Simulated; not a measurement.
# BeBr+ (triplet): inputs that go wrong at distance Br1–Be2 = 2.086 Å

3 inputs are run for BeBr+ (triplet) as typed; the log has to tell whether the result can be used and what must change.

Method: the settings change from run to run; program: unnamed code, Gaussian basis.

39 further runs of the same task are left out: 22 for a known fault of the program, 13 that didn't finish, 4 set aside as unsound or not needed.

## 1. The system

The geometry derives from a PBE0/def2-TZVP stationary point (not a proven minimum). One bond is set to the value named and the two fragments are kept rigid. No spin-orbit coupling is included. 

2 atoms, charge 1, spin multiplicity 3.

Atoms are counted from 1 here; the program's logs count them from 0.

Bond lengths: Br1–Be2 2.086 Å.

## 2. Input 1

Input file in.yaml:

```yaml
crystal:
  periodic: [false, false, false]
  atoms:
    - {symbol: Br, position_ang: [0.000000, 0.000000, 0.000000]}
    - {symbol: Be, position_ang: [0.000000, 0.000000, 2.086000]}
basis:
  gaussian: {orbitals: cc-pVDZ, fitting: {mean_field: def2-universal-jkfit}}
total_charge: 1
magnetization: {spin_polarized: false, initial_magnetization: 2}
correlation: {method: ccsd_t, frozen_orbitals: {Br: 20}}
output: {forces: true}
```

Run with:

```
$ dft run in.yaml --threads 1 --pin off --events-out ev --progress --plain --max-ram 2393MiB
```

The log of the run:

```text
Functional definition: HF
  name "HF"
  cite "Fock, Z. Phys. 61, 126 (1930) doi:10.1007/BF01340294"
  parent pbe
  exchange = exact_x
  correlation = 0
Error: "frozen_orbitals" has no count for Be
```

Wall time 0.09 s (1 thread of AMD EPYC, shared host).

What is wrong: The run was refused. The frozen-orbital counts are incomplete or too large. Fix: leave frozen_orbitals out, or give each element a count that its core has.

## 3. Input 2

Input file in.yaml:

```yaml
crystal:
  periodic: [false, false, false]
  atoms:
    - {symbol: Br, position_ang: [0.000000, 0.000000, 0.000000]}
    - {symbol: Be, position_ang: [0.000000, 0.000000, 2.086000]}
basis:
  gaussian: {orbitals: cc-pVDZ, fitting: {mean_field: def2-universal-jkfit}, point_charges: [{charge: 0.50, position_ang: [3.057, -0.208, 0.881]}]}
total_charge: 1
magnetization: {spin_polarized: false, initial_magnetization: 2}
correlation: {method: ccsd_t, frozen_orbitals: {Br: 9}}
```

Same command.

The log of the run:

```text
Functional definition: HF
  name "HF"
  cite "Fock, Z. Phys. 61, 126 (1930) doi:10.1007/BF01340294"
  parent pbe
  exchange = exact_x
  correlation = 0
Error: "frozen_orbitals" has no count for Be
```

It took 0.13 s on 1 thread of AMD EPYC, shared host.

Diagnosis: The run was refused. The frozen-orbital counts are incomplete or too large. Fix: leave frozen_orbitals out, or give each element a count that its core has.

## 4. Input 3

Input file in.yaml:

```yaml
crystal:
  periodic: [false, false, false]
  atoms:
    - {symbol: Br, position_ang: [0.000000, 0.000000, 0.000000]}
    - {symbol: Be, position_ang: [0.000000, 0.000000, 2.086000]}
basis:
  gaussian: {orbitals: 6-31G, fitting: {mean_field: def2-universal-jkfit}}
total_charge: 1
magnetization: {spin_polarized: false, initial_magnetization: 2}
correlation: {method: sc_nevpt2, electrons: outside_noble_gas}
```

Launched as before.

The log of the run:

```text
Error: this correlation method needs an active space: name one as the reference
```

Wall time 0.06 s (1 thread of AMD EPYC, shared host).

Diagnosis: The run was refused. This method needs an active space and has none. Fix: add an active_space block.

## 5. How the runs ended

| input | level | ended | cause | time |
| --- | --- | --- | --- | --- |
| 1 | CCSD(T) on ROHF/cc-pVDZ | refused | the frozen-orbital counts are incomplete or too large | 0.09 s |
| 2 | CCSD(T) on ROHF/cc-pVDZ | refused | the frozen-orbital counts are incomplete or too large | 0.13 s |
| 3 | 'sc_nevpt2'/6-31G | refused | this method needs an active space and has none | 0.06 s |

3 refused.
